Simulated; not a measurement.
# Na: a listed cell, distorted in several ways, part 2 of 2

How do energy, forces, pressure and gap of Na change under moves of single atoms, random distortions, further strains and shifts, swapped elements, distortions that keep the symmetry, other functionals? Each case is one self-consistent run.

DFT PBEsol, scalar-relativistic, plane waves, PAW. The steps go on from the part before.

## Step 7: One element swapped, cell strained: Na → Rb

File input.yaml:

```yaml
crystal:
  lattice:
    - [4.6743678773, 0.0, 0.0]
    - [-2.3371839387, 4.0481213284, 0.0]
    - [0.0, 0.0, 7.6363292538]
  atoms:
    - { symbol: Rb, position: [0.3333333333, 0.6666666667, 0.25] }
    - { symbol: Rb, position: [0.6666666667, 0.3333333333, 0.75] }
basis:
  ecutwfc: 420
kpoints:
  mp_grid: { grid: [12, 12, 6] }
hamiltonian:
  xc: pbesol
scf:
  occupations: { method: gaussian, width: 0.1 }
output:
  forces: true
  stress: true
  eigenvalues: true
```

The run is started by

```
> dft run input.yaml --threads 1 --pin off --max-ram 1331MiB --backend cpu --events-out ev --progress --plain --runs-dir out
```

Standard output, cut to the lines that bear on the results:

```text
Warning: RAYON_NUM_THREADS=1 ignored (pool sized by the plan → 1); use --threads N
[...]
Pseudopotentials: kind: paw
Pseudopotential: Rb, paw, valence charge 9, recommended cutoff 420 eV (normal), Rb.paw
Functional definition: PBEsol
[...]
Crystal: 2 atoms, lattice volume = 144.498 Å³
Basis set: ecut = 420 eV, 2803 PW (Γ), exchange–correlation on 64×64×108 points (8 copies of the dense FFT grid, shifted against one another)
Bands: 13, of which v1, the nominal top of the filled ones, is band 9 counted from 1 (8 counted from 0)
Symmetry: 24 space group operations
Space group: P63/mmc (ITA 194), of the structure as read, at distance tolerance 5.2e-5 Å
k-points: 76 of 864
[...]
SCF iter   1: F=—  HF=-6433.933345 eV  |F-HF|=—  |Δ(HF+E_count)|=         —  Δρ=6.89e-4  dr2=3.18e-4  ethr=1.77e-3  ⟨swp⟩=7.2  Hψ=6587  notcnv=0
[...]
SCF iter   6: F=-6433.933940 eV  HF=-6433.933940 eV  |F-HF|=3.68e-9  |Δ(HF+E_count)|=   1.20e-7  Δρ=2.25e-6  dr2=1.21e-8  ethr=5.56e-10  ⟨swp⟩=6.1  Hψ=5329  notcnv=0
[...]
SCF converged after 6 iterations
Free energy (F): -6433.933940 eV
[...]
E sigma→0 (E₀):  -6433.929395 eV
Entropy (-TS):   -0.009089 eV (-4.545 meV/atom)
Fermi energy:    2.929224 eV
[...]
--- Forces (eV/Å), atoms counted from 1 ---
  atom   1  Rb     0.00000000     0.00000000     0.00000000
  atom   2  Rb    -0.00000000    -0.00000000    -0.00000000
[...]
--- Stress (GPa, compression-positive) ---
        0.753570      -0.000000      -0.000000
       -0.000000       0.753570      -0.000000
       -0.000000      -0.000000       0.730603
  P = ⅓ Tr σ = 0.7459 GPa (7.459 kbar)
--- Band table (eV; the first three rows and the last of 76) ---
  k-point 0: bands = ["-25.8053", "-25.7937", "-10.0248", "-9.8433", "-9.8433", "-9.8160", "-9.8160", "-9.8156", "0.6451", "3.0085", "3.7864", "6.5930", "6.5930"]
[...]
```

Run time: 14 s. Hardware: 1 thread of an x86-64 CPU, shared host; peak memory 0.44 GiB.

## Step 8: A change within the space group

Against the listed cell: strain xx, yy, zz, yz, xz, xy = -1.4, -1.4, +0.1, +0.0, +0.0, +0.0 %.

File input.yaml:

```yaml
crystal:
  lattice:
    - [3.7144513337, 0.0, 0.0]
    - [-1.8572256668, 3.2168092161, 0.0]
    - [0.0, 0.0, 6.1604617]
  atoms:
    - { symbol: Na, position: [0.3333333333, 0.6666666667, 0.25] }
    - { symbol: Na, position: [0.6666666667, 0.3333333333, 0.75] }
basis:
  ecutwfc: 420
kpoints:
  mp_grid: { grid: [15, 15, 8] }
hamiltonian:
  xc: pbesol
scf:
  occupations: { method: gaussian, width: 0.1 }
output:
  forces: true
  stress: true
  eigenvalues: true
```

The run is started by

```
> dft run input.yaml --threads 1 --pin off --max-ram 1331MiB --backend cpu --events-out ev --progress --plain --runs-dir out
```

Standard output, cut to the lines that bear on the results:

```text
Warning: RAYON_NUM_THREADS=1 ignored (pool sized by the plan → 1); use --threads N
[...]
[... 3 set-up lines as earlier in the session ...]
[...]
Crystal: 2 atoms, lattice volume = 73.609 Å³
Basis set: ecut = 420 eV, 1425 PW (Γ), exchange–correlation on 50×50×90 points (8 copies of the dense FFT grid, shifted against one another)
Bands: 13, of which v1, the nominal top of the filled ones, is band 9 counted from 1 (8 counted from 0)
[... 2 set-up lines as earlier in the session ...]
k-points: 135 of 1800
[...]
SCF iter   1: F=—  HF=-2951.740534 eV  |F-HF|=—  |Δ(HF+E_count)|=         —  Δρ=1.61e-3  dr2=8.78e-4  ethr=1.77e-3  ⟨swp⟩=4.1  Hψ=8844  notcnv=0
[...]
SCF iter   6: F=-2951.739106 eV  HF=-2951.739106 eV  |F-HF|=1.53e-9  |Δ(HF+E_count)|=   1.63e-7  Δρ=2.69e-6  dr2=6.78e-9  ethr=5.56e-10  ⟨swp⟩=5.4  Hψ=8151  notcnv=0
[...]
SCF converged after 6 iterations
Free energy (F): -2951.739106 eV
[...]
E sigma→0 (E₀):  -2951.736292 eV
Entropy (-TS):   -0.005628 eV (-2.814 meV/atom)
Fermi energy:    1.764269 eV
[...]
--- Forces (eV/Å), atoms counted from 1 ---
  atom   1  Na     0.00000000    -0.00000000    -0.00000000
  atom   2  Na     0.00000000     0.00000000     0.00000000
[...]
--- Stress (GPa, compression-positive) ---
       -0.028943      -0.000000      -0.000000
       -0.000000      -0.028943      -0.000000
       -0.000000      -0.000000      -0.206412
  P = ⅓ Tr σ = -0.0881 GPa (-0.881 kbar)
--- Band table (eV; the first three rows and the last of 135) ---
  k-point 0: bands = ["-50.9667", "-50.9649", "-23.0683", "-23.0386", "-23.0386", "-23.0340", "-23.0340", "-23.0334", "-1.5418", "2.2213", "2.6307", "11.8826", "11.8826"]
[...]
```

It took 10 s on 1 thread of an x86-64 CPU, shared host; peak memory 0.41 GiB.

## Step 9: Another functional, on a distorted cell: PBE

The change: strain xx, yy, zz, yz, xz, xy = -2.1, -2.1, -2.1, +0.0, +0.0, +0.0 %.

input.yaml: that of step 8 with these lines changed.

```diff
@@ -2,5 +2,5 @@
   lattice:
-    - [3.7144513337, 0.0, 0.0]
-    - [-1.8572256668, 3.2168092161, 0.0]
-    - [0.0, 0.0, 6.1604617]
+    - [3.6882706768, 0.0, 0.0]
+    - [-1.8441353384, 3.1941361021, 0.0]
+    - [0.0, 0.0, 6.0253814]
   atoms:
@@ -13,3 +13,3 @@
 hamiltonian:
-  xc: pbesol
+  xc: pbe
 scf:
```

The run is started by

```
> dft run input.yaml --threads 1 --pin off --max-ram 1331MiB --backend cpu --events-out ev --progress --plain --runs-dir out
```

Standard output, cut to the lines that bear on the results:

```text
Warning: RAYON_NUM_THREADS=1 ignored (pool sized by the plan → 1); use --threads N
[...]
[... 3 set-up lines as earlier in the session ...]
[...]
Crystal: 2 atoms, lattice volume = 70.984 Å³
Basis set: ecut = 420 eV, 1389 PW (Γ), exchange–correlation on 50×50×90 points (8 copies of the dense FFT grid, shifted against one another)
Bands: 13, of which v1, the nominal top of the filled ones, is band 9 counted from 1 (8 counted from 0)
[... 2 set-up lines as earlier in the session ...]
k-points: 135 of 1800
[...]
SCF iter   1: F=—  HF=-2972.830870 eV  |F-HF|=—  |Δ(HF+E_count)|=         —  Δρ=5.43e-4  dr2=1.14e-4  ethr=1.77e-3  ⟨swp⟩=4.1  Hψ=8958  notcnv=0
[...]
SCF iter   6: F=-2972.830352 eV  HF=-2972.830352 eV  |F-HF|=4.54e-9  |Δ(HF+E_count)|=   3.05e-8  Δρ=4.73e-6  dr2=1.11e-8  ethr=4.70e-10  ⟨swp⟩=2.8  Hψ=6858  notcnv=0
[...]
SCF converged after 6 iterations
Free energy (F): -2972.830352 eV
[...]
E sigma→0 (E₀):  -2972.827430 eV
Entropy (-TS):   -0.005844 eV (-2.922 meV/atom)
Fermi energy:    1.949713 eV
[...]
--- Forces (eV/Å), atoms counted from 1 ---
  atom   1  Na     0.00000000     0.00000000     0.00000000
  atom   2  Na     0.00000000    -0.00000000     0.00000000
[...]
--- Stress (GPa, compression-positive) ---
        0.372972      -0.000000       0.000000
        0.000000       0.372972       0.000000
        0.000000       0.000000       0.343652
  P = ⅓ Tr σ = 0.3632 GPa (3.632 kbar)
--- Band table (eV; the first three rows and the last of 135) ---
  k-point 0: bands = ["-51.0312", "-51.0290", "-22.9745", "-22.9395", "-22.9395", "-22.9338", "-22.9338", "-22.9336", "-1.4377", "2.4841", "2.9342", "12.1584", "12.1584"]
[...]
```

It took 9.8 s on 1 thread of an x86-64 CPU, shared host; peak memory 0.4 GiB.

## Step 10: Random moves and strain, cell strained

What differs from the listed cell: strain xx, yy, zz, yz, xz, xy = +5.5, +4.5, +4.5, +0.0, +1.0, +0.8 %; atoms moved by 0.06 Å root mean square, at most 0.06 Å.

File input.yaml:

```yaml
crystal:
  lattice:
    - [3.9732066322, 0.030249018, 0.03767001]
    - [-1.9604068981, 3.3952054441, -0.0177584399]
    - [0.06154, 0.00203082, 6.43357622]
  atoms:
    - { symbol: Na, position: [0.3276274906, 0.6677211315, 0.2589551511] }
    - { symbol: Na, position: [0.6723725094, 0.3322788685, 0.7410448489] }
basis:
  ecutwfc: 420
kpoints:
  mp_grid: { grid: [12, 12, 6] }
hamiltonian:
  xc: pbesol
scf:
  occupations: { method: gaussian, width: 0.1 }
output:
  forces: true
  stress: true
  eigenvalues: true
  populations: true
```

The run is started by

```
> dft run input.yaml --threads 1 --pin off --max-ram 1331MiB --backend cpu --events-out ev --progress --plain --runs-dir out
```

Standard output, cut to the lines that bear on the results:

```text
Warning: RAYON_NUM_THREADS=1 ignored (pool sized by the plan → 1); use --threads N
[...]
[... 3 set-up lines as earlier in the session ...]
[...]
Crystal: 2 atoms, lattice volume = 87.162 Å³
Basis set: ecut = 420 eV, 1739 PW (Γ), exchange–correlation on 54×54×90 points (8 copies of the dense FFT grid, shifted against one another)
Bands: 13, of which v1, the nominal top of the filled ones, is band 9 counted from 1 (8 counted from 0)
[... 1 set-up line as earlier in the session ...]
Space group: P-1 (ITA 2), of the structure as read, at distance tolerance 4.4e-5 Å
k-points: 436 of 864
[...]
SCF iter   1: F=—  HF=-2951.688631 eV  |F-HF|=—  |Δ(HF+E_count)|=         —  Δρ=1.34e-3  dr2=9.80e-4  ethr=1.77e-3  ⟨swp⟩=4.1  Hψ=27963  notcnv=0
[...]
SCF iter   6: F=-2951.687373 eV  HF=-2951.687373 eV  |F-HF|=3.91e-8  |Δ(HF+E_count)|=   2.93e-6  Δρ=9.83e-6  dr2=5.64e-8  ethr=5.56e-10  ⟨swp⟩=3.8  Hψ=24347  notcnv=0
[...]
SCF converged after 6 iterations
Free energy (F): -2951.687373 eV
[...]
E sigma→0 (E₀):  -2951.684483 eV
Entropy (-TS):   -0.005779 eV (-2.890 meV/atom)
Fermi energy:    1.038151 eV
[...]
--- Forces (eV/Å), atoms counted from 1 ---
  atom   1  Na     0.00240390    -0.00250761    -0.04988758
  atom   2  Na    -0.00240390     0.00250761     0.04988758
[...]
--- Stress (GPa, compression-positive) ---
       -1.060015      -0.010000      -0.052093
       -0.010000      -0.995993      -0.008486
       -0.052093      -0.008486      -0.955754
  P = ⅓ Tr σ = -1.0039 GPa (-10.039 kbar)
--- Band table (eV; the first three rows and the last of 436) ---
  k-point 0: bands = ["-51.7711", "-51.7702", "-23.8623", "-23.8456", "-23.8450", "-23.8424", "-23.8423", "-23.8421", "-1.8634", "1.6399", "1.9235", "10.0148", "10.2008"]
[...]
--- Löwdin populations: 2 sites ---
  site symbol       q [e]
     0     Na      8.9620
     1     Na      8.9620
  spilling = 0.004218 (of n_electrons = 18.000000)
```

Wall time 47 s (1 thread of an x86-64 CPU, shared host); peak memory 0.65 GiB.

Site by site:

```
atom  Löwdin electrons
 Na1              8.96
 Na2              8.96
```

## Step 11: Summary of results

The summary covers parts 1 to 2.

```
step                                          case  energy (meV/atom)  pressure (GPa)  largest force (eV/Å)  gap on the mesh (eV)
   2               a change within the space group               +0.0             0.5                  0.00                  0.00
   3               a change within the space group               -2.5             0.1                  0.00                  0.00
   4              functional and cell changed: PBE                n/a            -0.5                  0.00                  0.00
   5                                one atom moved              -3.1*            -0.3                  0.03                  0.00
   7   one element swapped, cell strained: Na → Rb                n/a             0.7                  0.00                  0.00
   8               a change within the space group               -2.5            -0.1                  0.00                  0.00
   9  another functional, on a distorted cell: PBE                n/a             0.4                  0.00                  0.00
  10        random moves and strain, cell strained             +23.4*            -1.0                  0.05                  0.00
```

Energies are counted from step 2, with the smearing taken to zero; a star marks another k mesh, which can shift energies by itself, so starred rows don't rank against the others. Other atoms or functionals have another zero of energy (n/a). A gap of 0.00 means none on the mesh at this level.

**Reading.** Among the distorted cells of the listed formula and level the largest force, 0.05 eV/Å, comes in step 10, shared by 2 atoms. The pressure is 0.5 GPa in the smallest cell and -1.0 GPa in the largest; between them shape and moved atoms count too. The distorted cells of the listed formula and level show no gap on the mesh.
